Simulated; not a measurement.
# C2H4BBr: one molecule under many settings

Aim: run C2H4BBr under a spread of inputs, and see what each costs and gives.

Program: an electronic-structure code, Gaussian basis. Level of theory: the settings change from run to run. These are calculated values, not measurements.

## Step 1: The geometry

An earlier PBE0-D4 in a triple-zeta def2 set relaxation fixed the geometry.

SMILES `BrC1BC1`, 8 atoms, charge 0, spin multiplicity 1.

Atoms are counted from 1 here; the program's logs count them from 0.

Bond lengths: Br1–C2 1.926 Å, C2–B3 1.523 Å, C2–C4 1.528 Å, C2–H5 1.081 Å, B3–C4 1.524 Å, B3–H6 1.182 Å, C4–H7 1.089 Å, C4–H8 1.086 Å. Angles: Br1–C2–B3 111.2°, Br1–C2–C4 116.4°, Br1–C2–H5 111.6°, B3–C2–C4 59.9°, B3–C2–H5 129.1°, C4–C2–H5 119.7°, C2–B3–C4 60.2°, C2–B3–H6 147.6°, C4–B3–H6 151.6°, C2–C4–B3 59.9°, C2–C4–H7 112.9°, C2–C4–H8 120.7°, B3–C4–H7 118.7°, B3–C4–H8 122.0°, H7–C4–H8 112.6°.

## Step 2: RPA/def2-TZVPD

in.yaml

```yaml
crystal:
  periodic: [false, false, false]
  atoms:
    - {symbol: Br, position_ang: [-1.518669, 1.428508, -0.957057]}
    - {symbol: C, position_ang: [0.106707, 0.451513, -0.621846]}
    - {symbol: B, position_ang: [0.407210, 0.377004, 0.869726]}
    - {symbol: C, position_ang: [-0.039899, -0.874388, 0.123582]}
    - {symbol: H, position_ang: [0.793703, 0.526234, -1.453426]}
    - {symbol: H, position_ang: [0.650616, 0.960218, 1.868452]}
    - {symbol: H, position_ang: [0.711474, -1.607680, -0.164686]}
    - {symbol: H, position_ang: [-1.019142, -1.318510, 0.279456]}
basis:
  gaussian: {orbitals: def2-TZVPD}
hamiltonian: {xc: {name: r2SCAN}}
correlation: {method: rpa}
```

Launch:

```
> dft run in.yaml --threads 2 --pin off --events-out ev --progress --plain --max-ram 4352MiB
```

The log of the run:

```text
Functional definition: r2SCAN
  name "r2SCAN"
  cite "Furness, Kaplan, Ning, Perdew & Sun, J. Phys. Chem. Lett. 11, 8208 (2020) doi:10.1021/acs.jpclett.0c02405"
  cite "Furness, Kaplan, Ning, Perdew & Sun, J. Phys. Chem. Lett. 11, 9248 (2020) doi:10.1021/acs.jpclett.0c03077"
  parent r2scan
  parameter k0 = 0.174
  parameter k1 = 0.065
  parameter a1 = 4.9479
  exchange = r2scan_x(k0 = k0, k1 = k1, a1 = a1)
  correlation = r2scan_c
1358 factors; integrals over basis functions are off by at most 9.9e-4 eV
mean field evaluation 1: about -72846.7866 eV, gradient 7.0e1 eV
mean field evaluation 2: about -72846.7850 eV, gradient 7.0e1 eV
mean field evaluation 4: about -72858.6466 eV, gradient 8.3e0 eV
mean field evaluation 8: about -72858.8253 eV, gradient 4.0e-1 eV
mean field evaluation 16: about -72858.8249 eV, gradient 1.3e-4 eV
mean field -72858.82485631 eV, -2677.5124279841 hartree, gradient 8.2e-6 eV, S^2 0.000000; 0 other end points of the search recorded, 0 dependent functions left out
12 core orbitals not correlated: weight in the atoms' cores, before any rotation towards them, 1.000 or more for the frozen orbitals, at most 0.000 for the correlated occupied ones
reference -72793.32721206 eV, -2675.1054339540 hartree; 16, 16 occupied and 176, 176 virtual orbitals, 1358 factors
Total energy: -72822.43390148 eV, -2676.1750850609 hartree
```

Run time: 13 s. Hardware: 2 threads of Arm Neoverse V2, shared host; peak memory 0.5 GiB.

## Step 3: revPBE0/aug-pcseg-2

Set apart from the defaults: D3(BJ) with three-body dispersion.

Changes to in.yaml since step 2:

```diff
@@ -12,4 +12,3 @@
 basis:
-  gaussian: {orbitals: def2-TZVPD}
-hamiltonian: {xc: {name: r2SCAN}}
-correlation: {method: rpa}
+  gaussian: {orbitals: aug-pcseg-2}
+hamiltonian: {xc: {name: revPBE0}, dispersion: d3bjatm}
```

Same command.

The log of the run:

```text
Functional definition: revPBE0
  name "revPBE0"
  cite "Zhang & Yang, Phys. Rev. Lett. 80, 890 (1998) doi:10.1103/PhysRevLett.80.890"
  cite "Adamo & Barone, J. Chem. Phys. 110, 6158 (1999) doi:10.1063/1.478522"
  cite "Perdew, Burke & Ernzerhof, Phys. Rev. Lett. 77, 3865 (1996) doi:10.1103/PhysRevLett.77.3865"
  parameter a = 0.25
  parameter kappa = 1.245
  parameter beta = 0.06672455060314922
  exchange = (1 - a)*pbe_x(kappa = kappa, mu = beta*pi^2/3) + a*exact_x
  correlation = pbe_c(beta = beta)
1314 factors; their error is unknown
mean field evaluation 1: about -72845.5360 eV, gradient 6.6e1 eV
mean field evaluation 2: about -72831.7908 eV, gradient 9.4e1 eV
mean field evaluation 4: about -72855.9398 eV, gradient 5.4e0 eV
mean field evaluation 8: about -72856.0050 eV, gradient 4.1e-2 eV
mean field evaluation 16: about -72856.3628 eV, gradient 6.6e-5 eV
mean field -72856.36277434 eV, -2677.4219481407 hartree, gradient 6.6e-5 eV, S^2 0.000000; 0 other end points of the search recorded, 0 dependent functions left out
reference -72856.36282832 eV, -2677.4219501242 hartree; 28, 28 occupied and 261, 261 virtual orbitals, 1314 factors
Total energy: -72856.72235965 eV, -2677.4351626570 hartree
```

Run time: 7 s. Hardware: 2 threads of Arm Neoverse V2, shared host; peak memory 0.62 GiB.

## Step 4: B3LYP/aug-cc-pVTZ

Set apart from the defaults: charge -1, multiplicity 2, atoms shaken by 0.15 Å, a grid of angular degree 47, high accuracy.

in.yaml

```yaml
crystal:
  periodic: [false, false, false]
  atoms:
    - {symbol: Br, position_ang: [-1.608009, 1.566326, -0.834985]}
    - {symbol: C, position_ang: [0.336079, 0.288932, -0.570259]}
    - {symbol: B, position_ang: [0.409436, 0.384006, 0.876603]}
    - {symbol: C, position_ang: [0.039792, -0.777704, 0.125292]}
    - {symbol: H, position_ang: [0.893711, 0.897294, -1.233592]}
    - {symbol: H, position_ang: [0.613261, 0.932953, 1.792453]}
    - {symbol: H, position_ang: [0.763360, -1.515079, -0.219326]}
    - {symbol: H, position_ang: [-0.998488, -1.070073, 0.425192]}
basis:
  gaussian: {orbitals: aug-cc-pVTZ, final_grid: {core_spheres: 20, valence_spheres: 16, degree: 47}}
total_charge: -1
magnetization: {spin_polarized: true, initial_magnetization: 1}
hamiltonian: {xc: {name: B3LYP}}
accuracy: high
output: {forces: true}
```

Same command.

The log of the run:

```text
Functional definition: B3LYP
  name "B3LYP"
  cite "Stephens, Devlin, Chabalowski & Frisch, J. Phys. Chem. 98, 11623 (1994) doi:10.1021/j100096a001"
  cite "Becke, Phys. Rev. A 38, 3098 (1988) doi:10.1103/PhysRevA.38.3098"
  cite "Lee, Yang & Parr, Phys. Rev. B 37, 785 (1988) doi:10.1103/PhysRevB.37.785"
  cite "Vosko, Wilk & Nusair, Can. J. Phys. 58, 1200 (1980) doi:10.1139/p80-159"
  parameter a0 = 0.2
  parameter ax = 0.72
  parameter ac = 0.81
  exchange = (1 - a0 - ax)*slater_x + ax*b88_x + a0*exact_x
  correlation = (1 - ac)*vwn_rpa_c + ac*lyp_c
4164 factors; integrals over basis functions are off by at most 4.2e-9 eV
mean field evaluation 1: about -72851.0081 eV, gradient 4.7e1 eV
mean field evaluation 2: about -72757.2075 eV, gradient 1.1e2 eV
mean field evaluation 4: about -72861.5541 eV, gradient 1.0e1 eV
mean field evaluation 8: about -72862.0544 eV, gradient 3.6e-1 eV
mean field evaluation 16: about -72862.0557 eV, gradient 1.5e-3 eV
mean field evaluation 32: about -72862.0557 eV, gradient 4.5e-8 eV
mean field -72862.05567860 eV, -2677.6311585133 hartree, gradient 4.4e-8 eV, S^2 0.753419; 2 other end points of the search recorded, 0 dependent functions left out
the calculation of the forces begins
reference -72862.05571500 eV, -2677.6311598511 hartree; 29, 28 occupied and 260, 261 virtual orbitals, 4164 factors
Total energy: -72862.05571500 eV, -2677.6311598511 hartree
Atom 0 at    -1.608009     1.566326    -0.834985 Å, force    -1.497698     0.900479    -0.557469 eV/Å
Atom 1 at     0.336079     0.288932    -0.570259 Å, force     1.425873     8.534448    -1.706651 eV/Å
Atom 2 at     0.409436     0.384006     0.876603 Å, force     1.466917     1.277809    -0.632904 eV/Å
Atom 3 at     0.039792    -0.777704     0.125292 Å, force    -1.941084    -8.649623     1.902605 eV/Å
Atom 4 at     0.893711     0.897294    -1.233592 Å, force     0.142154    -0.797361    -1.201560 eV/Å
Atom 5 at     0.613261     0.932953     1.792453 Å, force     0.541018     1.447705     2.495109 eV/Å
Atom 6 at     0.763360    -1.515079    -0.219326 Å, force    -0.385527    -1.926491     0.891268 eV/Å
Atom 7 at    -0.998488    -1.070073     0.425192 Å, force     0.248346    -0.786966    -1.190396 eV/Å
Dipole moment:     0.092991    -0.083687    -0.150715 e Å
```

Run time: 82 s. Hardware: 2 threads of Arm Neoverse V2, shared host; peak memory 2.8 GiB.

Largest force 9.067 eV/Å, ⟨S²⟩ 0.753.

## Step 5: LC-wPBE/cc-pVTZ

Set apart from the defaults: charge -1, multiplicity 2, restricted open-shell orbitals, coordinates scaled by 0.92, the search for lower states set to light.

in.yaml

```yaml
crystal:
  periodic: [false, false, false]
  atoms:
    - {symbol: Br, position_ang: [-1.397175, 1.314228, -0.880492]}
    - {symbol: C, position_ang: [0.098170, 0.415392, -0.572099]}
    - {symbol: B, position_ang: [0.374633, 0.346844, 0.800148]}
    - {symbol: C, position_ang: [-0.036707, -0.804437, 0.113695]}
    - {symbol: H, position_ang: [0.730207, 0.484135, -1.337152]}
    - {symbol: H, position_ang: [0.598567, 0.883401, 1.718976]}
    - {symbol: H, position_ang: [0.654556, -1.479066, -0.151511]}
    - {symbol: H, position_ang: [-0.937610, -1.213029, 0.257100]}
basis:
  gaussian: {orbitals: cc-pVTZ}
total_charge: -1
magnetization: {spin_polarized: false, initial_magnetization: 1}
hamiltonian: {xc: {name: LC-wPBE}}
scf: {lower_state_search: light}
output: {forces: true}
```

Launched as before.

The log of the run:

```text
Functional definition: LC-wPBE
  name "LC-wPBE"
  cite "Vydrov & Scuseria, J. Chem. Phys. 125, 234109 (2006) doi:10.1063/1.2409292"
  cite "Heyd & Scuseria, J. Chem. Phys. 120, 7274 (2004) doi:10.1063/1.1668634"
  cite "Ernzerhof & Perdew, J. Chem. Phys. 109, 3313 (1998) doi:10.1063/1.476928"
  cite "Perdew, Burke & Ernzerhof, Phys. Rev. Lett. 77, 3865 (1996) doi:10.1103/PhysRevLett.77.3865"
  parent pbe
  parameter omega = 0.4/bohr
  exchange = pbe_x_sr(omega) + exact_x_lr(omega)
  correlation = pbe_c
1154 factors; their error is unknown
344 factors; integrals over basis functions are off by at most 3.3e-5 eV
mean field evaluation 1: about -72845.3640 eV, gradient 3.8e1 eV
mean field evaluation 2: about -72846.6224 eV, gradient 3.0e1 eV
mean field evaluation 4: about -72848.6208 eV, gradient 1.3e0 eV
mean field evaluation 8: about -72848.6260 eV, gradient 3.8e-2 eV
mean field evaluation 16: about -72848.6072 eV, gradient 1.1e-4 eV
mean field -72848.60723207 eV, -2677.1369372190 hartree, gradient 3.7e-5 eV, S^2 0.750000; 0 other end points of the search recorded, 0 dependent functions left out
the calculation of the forces begins
reference -72848.60723208 eV, -2677.1369372193 hartree; 29, 28 occupied and 160, 161 virtual orbitals, 1154 factors
Total energy: -72848.60723208 eV, -2677.1369372193 hartree
Atom 0 at    -1.397175     1.314228    -0.880492 Å, force    -4.465914     2.574039    -1.801933 eV/Å
Atom 1 at     0.098170     0.415392    -0.572099 Å, force     0.153883     1.306467    -1.284641 eV/Å
Atom 2 at     0.374633     0.346844     0.800148 Å, force     3.046694     2.008116     4.320290 eV/Å
Atom 3 at    -0.036707    -0.804437     0.113695 Å, force    -0.576977    -3.147119     0.135118 eV/Å
Atom 4 at     0.730207     0.484135    -1.337152 Å, force     2.537758     0.338300    -3.265161 eV/Å
Atom 5 at     0.598567     0.883401     1.718976 Å, force     0.537848     1.678335     2.768338 eV/Å
Atom 6 at     0.654556    -1.479066    -0.151511 Å, force     2.541596    -3.060881    -1.069936 eV/Å
Atom 7 at    -0.937610    -1.213029     0.257100 Å, force    -3.774889    -1.697258     0.197925 eV/Å
Dipole moment:    -0.592235     0.186435    -0.782954 e Å
```

It took 7 s on 2 threads of Arm Neoverse V2, shared host.

Largest force 5.655 eV/Å.

## Step 6: B2GP-PLYP/cc-pVDZ

in.yaml

```yaml
crystal:
  periodic: [false, false, false]
  atoms:
    - {symbol: Br, position_ang: [-1.518669, 1.428508, -0.957057]}
    - {symbol: C, position_ang: [0.106707, 0.451513, -0.621846]}
    - {symbol: B, position_ang: [0.407210, 0.377004, 0.869726]}
    - {symbol: C, position_ang: [-0.039899, -0.874388, 0.123582]}
    - {symbol: H, position_ang: [0.793703, 0.526234, -1.453426]}
    - {symbol: H, position_ang: [0.650616, 0.960218, 1.868452]}
    - {symbol: H, position_ang: [0.711474, -1.607680, -0.164686]}
    - {symbol: H, position_ang: [-1.019142, -1.318510, 0.279456]}
basis:
  gaussian: {orbitals: cc-pVDZ}
hamiltonian: {xc: {name: B2GP-PLYP}}
output: {forces: true}
```

The command is unchanged.

The log of the run:

```text
Functional definition: B2GP-PLYP
  name "B2GP-PLYP"
  cite "Karton, Tarnopolsky, Lamère, Schatz & Martin, J. Phys. Chem. A 112, 12868 (2008) doi:10.1021/jp801805p"
  cite "Becke, Phys. Rev. A 38, 3098 (1988) doi:10.1103/PhysRevA.38.3098"
  cite "Lee, Yang & Parr, Phys. Rev. B 37, 785 (1988) doi:10.1103/PhysRevB.37.785"
  parameter a = 0.65
  parameter c = 0.36
  exchange = (1 - a)*b88_x + a*exact_x
  correlation = (1 - c)*lyp_c + c*(mp2_os + mp2_ss)
882 factors; integrals over basis functions are off by at most 1.1e-3 eV
mean field evaluation 1: about -72831.4585 eV, gradient 3.0e1 eV
mean field evaluation 2: about -72831.5645 eV, gradient 3.0e1 eV
mean field evaluation 4: about -72833.9289 eV, gradient 2.8e0 eV
mean field evaluation 8: about -72833.9544 eV, gradient 4.4e-2 eV
mean field evaluation 16: about -72833.9544 eV, gradient 3.4e-5 eV
mean field -72833.95442163 eV, -2676.5984563673 hartree, gradient 2.9e-6 eV, S^2 0.000000; 0 other end points of the search recorded, 0 dependent functions left out
12 core orbitals not correlated: weight in the atoms' cores, before any rotation towards them, 1.000 or more for the frozen orbitals, at most 0.000 for the correlated occupied ones
reference -72833.95452848 eV, -2676.5984602943 hartree; 16, 16 occupied and 61, 61 virtual orbitals, 882 factors
second order -15.12446566 eV of doubles, -0.00000000 eV of singles
the calculation of the forces begins
Total energy: -72839.39933612 eV, -2676.7985532843 hartree
Atom 0 at    -1.518669     1.428508    -0.957057 Å, force    -0.279486     0.168114    -0.065944 eV/Å
Atom 1 at     0.106707     0.451513    -0.621846 Å, force    -0.008075     0.136554    -0.258769 eV/Å
Atom 2 at     0.407210     0.377004     0.869726 Å, force     0.203826     0.196935     0.428188 eV/Å
Atom 3 at    -0.039899    -0.874388     0.123582 Å, force    -0.096200    -0.353756    -0.001520 eV/Å
Atom 4 at     0.793703     0.526234    -1.453426 Å, force     0.200887     0.004793    -0.203327 eV/Å
Atom 5 at     0.650616     0.960218     1.868452 Å, force     0.023570     0.070621     0.122601 eV/Å
Atom 6 at     0.711474    -1.607680    -0.164686 Å, force     0.199682    -0.140692    -0.056716 eV/Å
Atom 7 at    -1.019142    -1.318510     0.279456 Å, force    -0.244203    -0.082569     0.035488 eV/Å
Dipole moment:     0.265803    -0.230471     0.038523 e Å
```

Wall time 5.5 s (2 threads of Arm Neoverse V2, shared host).

Largest force 0.513 eV/Å, dipole 1.70 D.

## Step 7: SPW92/pcseg-2

Set apart from the defaults: finite nuclei.

Changes to in.yaml since step 6:

```diff
@@ -12,4 +12,4 @@
 basis:
-  gaussian: {orbitals: cc-pVDZ}
-hamiltonian: {xc: {name: B2GP-PLYP}}
+  gaussian: {orbitals: pcseg-2, nuclear_model: gaussian}
+hamiltonian: {xc: {name: SPW92}}
 output: {forces: true}
```

Launched as before.

The log of the run:

```text
Functional definition: SPW92
  name "SPW92"
  cite "Dirac, Proc. Camb. Phil. Soc. 26, 376 (1930) doi:10.1017/S0305004100016108"
  cite "Slater, Phys. Rev. 81, 385 (1951) doi:10.1103/PhysRev.81.385"
  cite "Perdew & Wang, Phys. Rev. B 45, 13244 (1992) doi:10.1103/PhysRevB.45.13244"
  exchange = slater_x
  correlation = pw_c
1075 factors; their error is unknown
mean field evaluation 1: about -72718.8675 eV, gradient 8.8e1 eV
mean field evaluation 2: about -72623.7462 eV, gradient 1.8e2 eV
mean field evaluation 4: about -72737.3165 eV, gradient 1.0e1 eV
mean field evaluation 8: about -72737.6370 eV, gradient 9.1e-2 eV
mean field evaluation 16: about -72737.5565 eV, gradient 3.2e-4 eV
mean field -72737.55651354 eV, -2673.0558985859 hartree, gradient 3.9e-5 eV, S^2 0.000000; 0 other end points of the search recorded, 0 dependent functions left out
the calculation of the forces begins
reference -72737.55655573 eV, -2673.0559001364 hartree; 28, 28 occupied and 161, 161 virtual orbitals, 1075 factors
Total energy: -72737.55655573 eV, -2673.0559001364 hartree
Atom 0 at    -1.518669     1.428508    -0.957057 Å, force     0.114850    -0.071511     0.094902 eV/Å
Atom 1 at     0.106707     0.451513    -0.621846 Å, force    -0.199130    -0.211055     0.444370 eV/Å
Atom 2 at     0.407210     0.377004     0.869726 Å, force    -0.208802    -0.223703    -0.446560 eV/Å
Atom 3 at    -0.039899    -0.874388     0.123582 Å, force     0.153816     0.739845     0.005467 eV/Å
Atom 4 at     0.793703     0.526234    -1.453426 Å, force     0.211698     0.031237    -0.281234 eV/Å
Atom 5 at     0.650616     0.960218     1.868452 Å, force     0.028638     0.126610     0.208971 eV/Å
Atom 6 at     0.711474    -1.607680    -0.164686 Å, force     0.202899    -0.229469    -0.104937 eV/Å
Atom 7 at    -1.019142    -1.318510     0.279456 Å, force    -0.303967    -0.161954     0.079021 eV/Å
Dipole moment:     0.261089    -0.248010     0.013066 e Å
```

It took 1.8 s on 2 threads of Arm Neoverse V2, shared host.

Largest force 0.756 eV/Å, dipole 1.73 D.

## Step 8: wB97X/def2-SVP

Set apart from the defaults: relativity set to none.

Changes to in.yaml since step 7:

```diff
@@ -12,4 +12,4 @@
 basis:
-  gaussian: {orbitals: pcseg-2, nuclear_model: gaussian}
-hamiltonian: {xc: {name: SPW92}}
+  gaussian: {orbitals: def2-SVP}
+hamiltonian: {xc: {name: wB97X}, pseudopotentials: {relativity: none}}
 output: {forces: true}
```

Same command.

The log of the run:

```text
Functional definition: wB97X
  name "wB97X"
  cite "Chai & Head-Gordon, J. Chem. Phys. 128, 084106 (2008) doi:10.1063/1.2834918"
  cite "Becke, J. Chem. Phys. 107, 8554 (1997) doi:10.1063/1.475007"
  parameter omega = 0.3/bohr
  parameter cx = 0.157706
  parameter cx1 = 0.726479
  parameter cx2 = 1.04760
  parameter cx3 = -5.70635
  parameter cx4 = 13.2794
  parameter css1 = -4.33879
  parameter css2 = 18.2308
  parameter css3 = -31.7430
  parameter css4 = 17.2901
  parameter cos1 = 2.37031
  parameter cos2 = -11.3995
  parameter cos3 = 6.58405
  parameter cos4 = -3.78132
  # The coefficients of nought are those of the uniform gas.
  exchange = spin_sum(e_x_unif_sr(omega)*poly(b97_u_x, 1 - cx, cx1, cx2, cx3, cx4)) + cx*exact_x_sr(omega)
      + exact_x_lr(omega)
  correlation = spin_sum(e_c_pw_same_spin*poly(b97_u_same, 1, css1, css2, css3, css4))
      + integral(e_c_pw_opposite_spin*poly(b97_u_opposite, 1, cos1, cos2, cos3, cos4))
947 factors; integrals over basis functions are off by at most 1.5e-3 eV
236 factors; integrals over basis functions are off by at most 1.0e-5 eV
mean field evaluation 1: about -72847.2175 eV, gradient 3.0e1 eV
mean field evaluation 2: about -72848.2988 eV, gradient 2.2e1 eV
mean field evaluation 4: about -72849.4606 eV, gradient 1.2e0 eV
mean field evaluation 8: about -72849.5672 eV, gradient 3.0e-2 eV
mean field evaluation 16: about -72849.5673 eV, gradient 4.9e-5 eV
mean field -72849.56725445 eV, -2677.1722173908 hartree, gradient 5.3e-5 eV, S^2 0.000000; 0 other end points of the search recorded, 0 dependent functions left out
the calculation of the forces begins
reference -72849.56722904 eV, -2677.1722164570 hartree; 28, 28 occupied and 66, 66 virtual orbitals, 947 factors
Total energy: -72849.56722904 eV, -2677.1722164570 hartree
Atom 0 at    -1.518669     1.428508    -0.957057 Å, force     0.032899    -0.023589    -0.027014 eV/Å
Atom 1 at     0.106707     0.451513    -0.621846 Å, force    -0.494416     0.114414    -0.063045 eV/Å
Atom 2 at     0.407210     0.377004     0.869726 Å, force     0.142879     0.002458     0.175268 eV/Å
Atom 3 at    -0.039899    -0.874388     0.123582 Å, force     0.029622     0.048795    -0.091826 eV/Å
Atom 4 at     0.793703     0.526234    -1.453426 Å, force     0.298972     0.021843    -0.274333 eV/Å
Atom 5 at     0.650616     0.960218     1.868452 Å, force     0.087229     0.169285     0.291390 eV/Å
Atom 6 at     0.711474    -1.607680    -0.164686 Å, force     0.233353    -0.208411    -0.052163 eV/Å
Atom 7 at    -1.019142    -1.318510     0.279456 Å, force    -0.330538    -0.124794     0.041723 eV/Å
Dipole moment:     0.267218    -0.228332     0.041943 e Å
```

It took 4.5 s on 2 threads of Arm Neoverse V2, shared host.

Largest force 0.511 eV/Å, dipole 1.70 D.

(Part 1 of 2 ends here.)
